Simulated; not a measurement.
# C₂H₉BSi: single points with varied inputs, part 2 of 2

Gaussian basis; the settings change from run to run. The steps go on from the part before.

## 7. CAM-B3LYP/6-31++G**

Set apart from the defaults: atoms shaken by 0.15 Å, density fitting with def2-universal-jkfit.

in.yaml

```yaml
crystal:
  periodic: [false, false, false]
  atoms:
    - {symbol: B, position_ang: [-1.230867, 0.856181, -0.894997]}
    - {symbol: C, position_ang: [0.282939, 0.445838, -0.298523]}
    - {symbol: C, position_ang: [0.909200, 0.456603, 1.249061]}
    - {symbol: Si, position_ang: [-0.067114, -1.273300, -0.350097]}
    - {symbol: H, position_ang: [-0.888090, 0.860820, -1.878416]}
    - {symbol: H, position_ang: [-1.511175, 1.443516, -0.043860]}
    - {symbol: H, position_ang: [1.061074, 0.124647, -0.832489]}
    - {symbol: H, position_ang: [1.458891, 1.884185, 1.244296]}
    - {symbol: H, position_ang: [1.575779, -0.049916, 1.499235]}
    - {symbol: H, position_ang: [-0.040818, 0.829097, 1.573007]}
    - {symbol: H, position_ang: [-0.332208, -1.976811, -1.616186]}
    - {symbol: H, position_ang: [-1.697132, -1.804098, 0.209768]}
    - {symbol: H, position_ang: [0.499907, -2.274190, 0.408300]}
basis:
  gaussian: {orbitals: "6-31++G**", fitting: {mean_field: def2-universal-jkfit}}
hamiltonian: {xc: {name: CAM-B3LYP}}
```

Started as:

```bash
$ dft run in.yaml --threads 4 --pin off --events-out ev --progress --plain --max-ram 10444MiB
```

What it wrote, cut to the lines that bear on the results:

```text
Functional definition: CAM-B3LYP
  name "CAM-B3LYP"
  cite "Yanai, Tew & Handy, Chem. Phys. Lett. 393, 51 (2004) doi:10.1016/j.cplett.2004.06.011"
  cite "Iikura, Tsuneda, Yanai & Hirao, J. Chem. Phys. 115, 3540 (2001) doi:10.1063/1.1383587"
  cite "Becke, Phys. Rev. A 38, 3098 (1988) doi:10.1103/PhysRevA.38.3098"
  cite "Lee, Yang & Parr, Phys. Rev. B 37, 785 (1988) doi:10.1103/PhysRevB.37.785"
  cite "Vosko, Wilk & Nusair, Can. J. Phys. 58, 1200 (1980) doi:10.1139/p80-159"
[...]
  # Exact exchange under (alpha + beta erf(omega r))/r, Becke's under what is left of 1/r.
[...]
515 factors; integrals over basis functions are off by at most 3.8e-1 eV
515 factors; integrals over basis functions are off by at most 2.5e-4 eV
[...]
mean field -10763.68760872 eV, -395.5582237309 hartree, gradient 2.4e-5 eV, S^2 0.000000; 0 other end points of the search recorded, 0 dependent functions left out
reference -10763.68779733 eV, -395.5582306621 hartree; 20, 20 occupied and 114, 114 virtual orbitals, 515 factors
Total energy: -10763.68779733 eV, -395.5582306621 hartree
```

It took 1.1 s on 4 threads of INTEL XEON PLATINUM 8581C at 2.10GHz, shared host; peak memory 0.26 GiB.

## 8. wB97X-V/aug-cc-pVDZ

This run has unrestricted orbitals, coordinates scaled by 0.92, a point charge of 1.00 e beside it, high accuracy.

in.yaml

```yaml
crystal:
  periodic: [false, false, false]
  atoms:
    - {symbol: B, position_ang: [-0.769301, 0.981542, -0.803914]}
    - {symbol: C, position_ang: [0.333467, 0.301285, -0.257224]}
    - {symbol: C, position_ang: [0.747438, 0.620269, 1.048076]}
    - {symbol: Si, position_ang: [-0.265581, -1.351369, -0.304373]}
    - {symbol: H, position_ang: [-0.964237, 0.953654, -1.889196]}
    - {symbol: H, position_ang: [-1.499070, 1.482607, -0.145078]}
    - {symbol: H, position_ang: [1.107825, 0.236954, -0.902910]}
    - {symbol: H, position_ang: [1.155076, 1.538836, 1.077290]}
    - {symbol: H, position_ang: [1.430507, -0.025881, 1.405035]}
    - {symbol: H, position_ang: [-0.032998, 0.623269, 1.682363]}
    - {symbol: H, position_ang: [-0.366095, -1.808211, -1.587697]}
    - {symbol: H, position_ang: [-1.486618, -1.462338, 0.304188]}
    - {symbol: H, position_ang: [0.628261, -2.122632, 0.387053]}
basis:
  gaussian: {orbitals: aug-cc-pVDZ, point_charges: [{charge: 1.00, position_ang: [6.240, 0.126, 0.424]}]}
magnetization: {spin_polarized: true, initial_magnetization: 0}
hamiltonian: {xc: {name: wB97X-V}}
accuracy: high
output: {forces: true}
```

Same command.

What it wrote, cut to the lines that bear on the results:

```text
Functional definition: wB97X-V
  name "wB97X-V"
  cite "Mardirossian & Head-Gordon, Phys. Chem. Chem. Phys. 16, 9904 (2014) doi:10.1039/C3CP54374A"
  cite "Becke, J. Chem. Phys. 107, 8554 (1997) doi:10.1063/1.475007"
  cite "Vydrov & Van Voorhis, J. Chem. Phys. 133, 244103 (2010) doi:10.1063/1.3521275"
[...]
      + integral(e_c_pw_opposite_spin*poly(b97_u_opposite, cos0, cos1)) + vv10(b, c)
3418 factors; integrals over basis functions are off by at most 3.7e-9 eV
706 factors; integrals over basis functions are off by at most 2.4e-9 eV
[...]
mean field -10769.68457362 eV, -395.7786081260 hartree, gradient 4.3e-8 eV, S^2 0.000000; 0 other end points of the search recorded, 0 dependent functions left out
[...]
reference -10769.68457288 eV, -395.7786080989 hartree; 20, 20 occupied and 157, 157 virtual orbitals, 3418 factors
Total energy: -10769.68457288 eV, -395.7786080989 hartree
[...]
Atom 3 at    -0.265581    -1.351369    -0.304373 Å, force    -0.606243    -0.929084    -0.336348 eV/Å
Atom 4 at    -0.964237     0.953654    -1.889196 Å, force    -0.620985    -0.023161    -3.132776 eV/Å
Atom 5 at    -1.499070     1.482607    -0.145078 Å, force    -2.114212     1.451209     1.877856 eV/Å
Atom 6 at     1.107825     0.236954    -0.902910 Å, force     3.087805    -0.284328    -2.763001 eV/Å
Atom 7 at     1.155076     1.538836     1.077290 Å, force     1.688754     3.925184     0.309314 eV/Å
Atom 8 at     1.430507    -0.025881     1.405035 Å, force     2.915571    -2.715913     1.728240 eV/Å
Atom 9 at    -0.032998     0.623269     1.682363 Å, force    -3.155691     0.062806     2.821769 eV/Å
Atom 10 at    -0.366095    -1.808211    -1.587697 Å, force    -0.197386    -1.077132    -2.922596 eV/Å
Atom 11 at    -1.486618    -1.462338     0.304188 Å, force    -2.731754    -0.266183     1.410907 eV/Å
Atom 12 at     0.628261    -2.122632     0.387053 Å, force     2.081032    -1.738255     1.585713 eV/Å
Dipole moment:     0.030840    -0.023712     0.046471 e Å
```

Wall time 38 s (4 threads of INTEL XEON PLATINUM 8581C at 2.10GHz, shared host); peak memory 1.9 GiB.

Largest force 4.343 eV/Å, dipole 0.29 D, ⟨S²⟩ 0.000.

## 9. PBEsol/x2c-TZVPPall

in.yaml

```yaml
crystal:
  periodic: [false, false, false]
  atoms:
    - {symbol: B, position_ang: [-0.836197, 1.066894, -0.873820]}
    - {symbol: C, position_ang: [0.362465, 0.327483, -0.279591]}
    - {symbol: C, position_ang: [0.812432, 0.674206, 1.139213]}
    - {symbol: Si, position_ang: [-0.288675, -1.468880, -0.330840]}
    - {symbol: H, position_ang: [-1.048083, 1.036580, -2.053474]}
    - {symbol: H, position_ang: [-1.629424, 1.611529, -0.157693]}
    - {symbol: H, position_ang: [1.204157, 0.257559, -0.981424]}
    - {symbol: H, position_ang: [1.255518, 1.672648, 1.170967]}
    - {symbol: H, position_ang: [1.554899, -0.028132, 1.527212]}
    - {symbol: H, position_ang: [-0.035867, 0.677466, 1.828655]}
    - {symbol: H, position_ang: [-0.397929, -1.965447, -1.725757]}
    - {symbol: H, position_ang: [-1.615889, -1.589498, 0.330640]}
    - {symbol: H, position_ang: [0.682893, -2.307208, 0.420709]}
basis:
  gaussian: {orbitals: x2c-TZVPPall}
hamiltonian: {xc: {name: PBEsol}}
output: {forces: true}
```

Same command.

What it wrote, cut to the lines that bear on the results:

```text
Functional definition: PBEsol
  name "PBEsol"
  cite "Perdew et al., Phys. Rev. Lett. 100, 136406 (2008) doi:10.1103/PhysRevLett.100.136406"
  cite "Perdew, Burke & Ernzerhof, Phys. Rev. Lett. 77, 3865 (1996) doi:10.1103/PhysRevLett.77.3865"
  parent pbesol
[...]
1363 factors; their error is unknown
[...]
mean field -10755.58456315 eV, -395.2604422986 hartree, gradient 3.0e-5 eV, S^2 0.000000; 0 other end points of the search recorded, 0 dependent functions left out
[...]
reference -10755.58461217 eV, -395.2604441002 hartree; 20, 20 occupied and 241, 241 virtual orbitals, 1363 factors
Total energy: -10755.58461217 eV, -395.2604441002 hartree
Relativity: scalar
Atom 0 at    -0.836197     1.066894    -0.873820 Å, force     0.142387    -0.215415     0.064360 eV/Å
Atom 1 at     0.362465     0.327483    -0.279591 Å, force    -0.135799     0.214738     0.183290 eV/Å
[...]
Atom 3 at    -0.288675    -1.468880    -0.330840 Å, force    -0.041642     0.184507    -0.069068 eV/Å
Atom 4 at    -1.048083     1.036580    -2.053474 Å, force    -0.031636    -0.010651    -0.225125 eV/Å
Atom 5 at    -1.629424     1.611529    -0.157693 Å, force    -0.137989     0.098953     0.152679 eV/Å
Atom 6 at     1.204157     0.257559    -0.981424 Å, force     0.225625    -0.058219    -0.209960 eV/Å
Atom 7 at     1.255518     1.672648     1.170967 Å, force     0.115504     0.276326     0.001907 eV/Å
Atom 8 at     1.554899    -0.028132     1.527212 Å, force     0.209587    -0.199913     0.121399 eV/Å
Atom 9 at    -0.035867     0.677466     1.828655 Å, force    -0.239531     0.007620     0.191057 eV/Å
Atom 10 at    -0.397929    -1.965447    -1.725757 Å, force    -0.012085    -0.068936    -0.174316 eV/Å
Atom 11 at    -1.615889    -1.589498     0.330640 Å, force    -0.161107    -0.018043     0.090890 eV/Å
Atom 12 at     0.682893    -2.307208     0.420709 Å, force     0.135618    -0.088860     0.111068 eV/Å
Dipole moment:     0.218982    -0.040551     0.089261 e Å
```

It took 2 s on 4 threads of INTEL XEON PLATINUM 8581C at 2.10GHz, shared host; peak memory 0.35 GiB.

Largest force 0.314 eV/Å, dipole 1.15 D.

## 10. PBE/def2-SVPD

This run has charge +1, multiplicity 2.

in.yaml: that of step 9 with these lines changed.

```diff
@@ -17,4 +17,6 @@
 basis:
-  gaussian: {orbitals: x2c-TZVPPall}
-hamiltonian: {xc: {name: PBEsol}}
+  gaussian: {orbitals: def2-SVPD}
+total_charge: 1
+magnetization: {spin_polarized: true, initial_magnetization: 1}
+hamiltonian: {xc: {name: PBE}}
 output: {forces: true}
```

Same command.

What it wrote, cut to the lines that bear on the results:

```text
Functional definition: PBE
  name "PBE"
  cite "Perdew, Burke & Ernzerhof, Phys. Rev. Lett. 77, 3865 (1996) doi:10.1103/PhysRevLett.77.3865"
  parent pbe
[...]
1301 factors; their error is unknown
[...]
mean field -10750.69467713 eV, -395.0807423018 hartree, gradient 6.4e-6 eV, S^2 0.752280; 10 other end points of the search recorded, 0 dependent functions left out
[...]
reference -10750.69472157 eV, -395.0807439351 hartree; 20, 19 occupied and 136, 137 virtual orbitals, 1301 factors
Total energy: -10750.69472157 eV, -395.0807439351 hartree
Atom 0 at    -0.836197     1.066894    -0.873820 Å, force    -2.402663     0.123985    -1.484333 eV/Å
Atom 1 at     0.362465     0.327483    -0.279591 Å, force     2.942513     0.987388     2.397490 eV/Å
Atom 2 at     0.812432     0.674206     1.139213 Å, force    -1.651259    -1.026917    -1.141155 eV/Å
Atom 3 at    -0.288675    -1.468880    -0.330840 Å, force    -1.580488    -2.116967    -0.065053 eV/Å
Atom 4 at    -1.048083     1.036580    -2.053474 Å, force     0.298118    -0.048106    -0.242349 eV/Å
Atom 5 at    -1.629424     1.611529    -0.157693 Å, force     0.175527     0.309383     0.612093 eV/Å
Atom 6 at     1.204157     0.257559    -0.981424 Å, force     0.475954     0.194986    -0.338300 eV/Å
Atom 7 at     1.255518     1.672648     1.170967 Å, force     0.717341     0.772446    -0.091465 eV/Å
Atom 8 at     1.554899    -0.028132     1.527212 Å, force     0.921654    -0.175517     0.164604 eV/Å
Atom 9 at    -0.035867     0.677466     1.828655 Å, force    -0.368305     0.063301     0.276177 eV/Å
Atom 10 at    -0.397929    -1.965447    -1.725757 Å, force     0.123364     0.362001    -0.463417 eV/Å
Atom 11 at    -1.615889    -1.589498     0.330640 Å, force    -0.132151     0.275992     0.127106 eV/Å
Atom 12 at     0.682893    -2.307208     0.420709 Å, force     0.480395     0.278025     0.248604 eV/Å
Dipole moment:     0.228236     0.181562     0.075974 e Å
```

Run time: 4.5 s. Hardware: 4 threads of INTEL XEON PLATINUM 8581C at 2.10GHz, shared host; peak memory 0.32 GiB.

Largest force 3.922 eV/Å, ⟨S²⟩ 0.752.

## 11. The runs in one table

| level | charge | multiplicity | geometry | functions | energy (eV) | time |
| --- | --- | --- | --- | --- | --- | --- |
| B97M-V/6-31G | 0 | 1 | shaken | 58 | -10758.266 | 9.5 s |
| HSE06/def2-SVP | 0 | 1 | relaxed | 105 | -10762.158 | 4.3 s |
| SPW92/6-31G | 0 | 1 | shaken | 58 | -10702.472 | 0.25 s |
| SVWN5/aug-pcseg-2 | 0 | 1 | relaxed | 395 | -10714.583 | 33 s |
| PBE0-DH/pcseg-2 | 0 | 1 | relaxed | 250 | -10767.967 | 4.8 s |
| CAM-B3LYP/6-31++G** | 0 | 1 | shaken | 134 | -10763.688 | 1.1 s |
| wB97X-V/aug-cc-pVDZ | 0 | 1 | scaled, point charge | 177 | -10769.685 | 38 s |
| PBEsol/x2c-TZVPPall | 0 | 1 | relaxed | 261 | -10755.585 | 2 s |
| PBE/def2-SVPD | 1 | 2 | relaxed | 156 | -10750.695 | 4.5 s |

## 12. Results

This closing draws on all 2 parts.

| quantity | value |
| --- | --- |
| runs | 9 |
| quickest | SPW92/6-31G, 0.25 s |
| slowest | wB97X-V/aug-cc-pVDZ, 38 s |
| spread of total energies, same state and geometry | 53.4 eV |
| dipole, same state and geometry | 1.00 to 1.15 D |

**Reading.** Run time spans a factor of 150, from SPW92/6-31G to wB97X-V/aug-cc-pVDZ. The jobs differ in tasks and options as well as level. The totals spread over 53 eV; they can't be compared across methods or bases. Some of these runs are scalar-relativistic and others not, which shifts the totals of all-electron atoms past neon by several eV an atom and more; core potentials, where a basis has them, take the core out of the total altogether. At the PBE0-D4/def2-TZVP geometry and in the same state, the sound runs without point charges leave forces up to 0.31 eV/Å (PBEsol/x2c-TZVPPall).

Hardware for the timed runs behind this: 4 threads of Intel Xeon Platinum 8581C. The machines were shared with other jobs. The program was a development build.
